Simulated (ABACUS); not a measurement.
GaGe in ABACUS: the effect of target pressure

GaGe:

```
Ge Ga
1.0
    -2.89784    0.00000    2.89784
     0.00000    2.89784    2.89784
    -2.89784    2.89784    0.00000
Ge Ga
1 1
Direct
  0.00000 0.00000 0.00000
  0.75000 0.75000 0.75000
```

The cell comes from a database or a generator and needn't be the stable form of this composition.

Alike in all runs:

```yaml
Program: ABACUS 3.10.1
Task: relaxation of cell and atoms
Functional: PBE
Potentials_or_basis: PseudoDojo NC SR 0.4.1 PBE standard
Cutoff: 1361 eV
Density_cutoff: 5442 eV
Basis: DZP LCAO (the cutoffs set its grid)
k_mesh: 6 × 6 × 6
Occupations: fermi-dirac, width 0.05 eV
Spin: no spin polarisation
```

Each run relaxes the cell or the atoms first.

```csv
target pressure,relaxed volume (Å³/atom)
0 GPa,24.80
5 GPa,?
10 GPa,21.52
20 GPa,19.67
```

Problem. What does the run with target pressure 5 GPa give?

Solution. Relaxed volume 22.86 Å³/atom.

Worked out: A straight line through the other rows of the relaxed volume, of slope -0.256 Å³/atom per GPa, gives 23.28 Å³/atom, against the run's 22.86.

Caveats: the atomic orbitals were generated for these runs and aren't a published set; the basis of atomic orbitals isn't converged, which shifts pressures, moduli and gaps; the volume moved by over 15 % (some runs).

Time and hardware: 4 timed runs behind this (PBE cell relaxation; inputs of 2 atoms) took 8.6 s to 1.7 min of wall time each, on 4 MPI ranks of Intel Xeon Platinum 8488C (Sapphire Rapids). Launch command: `OMP_NUM_THREADS=1 mpirun -np 4 abacus > log`. The hosts were shared, so the times are rough.
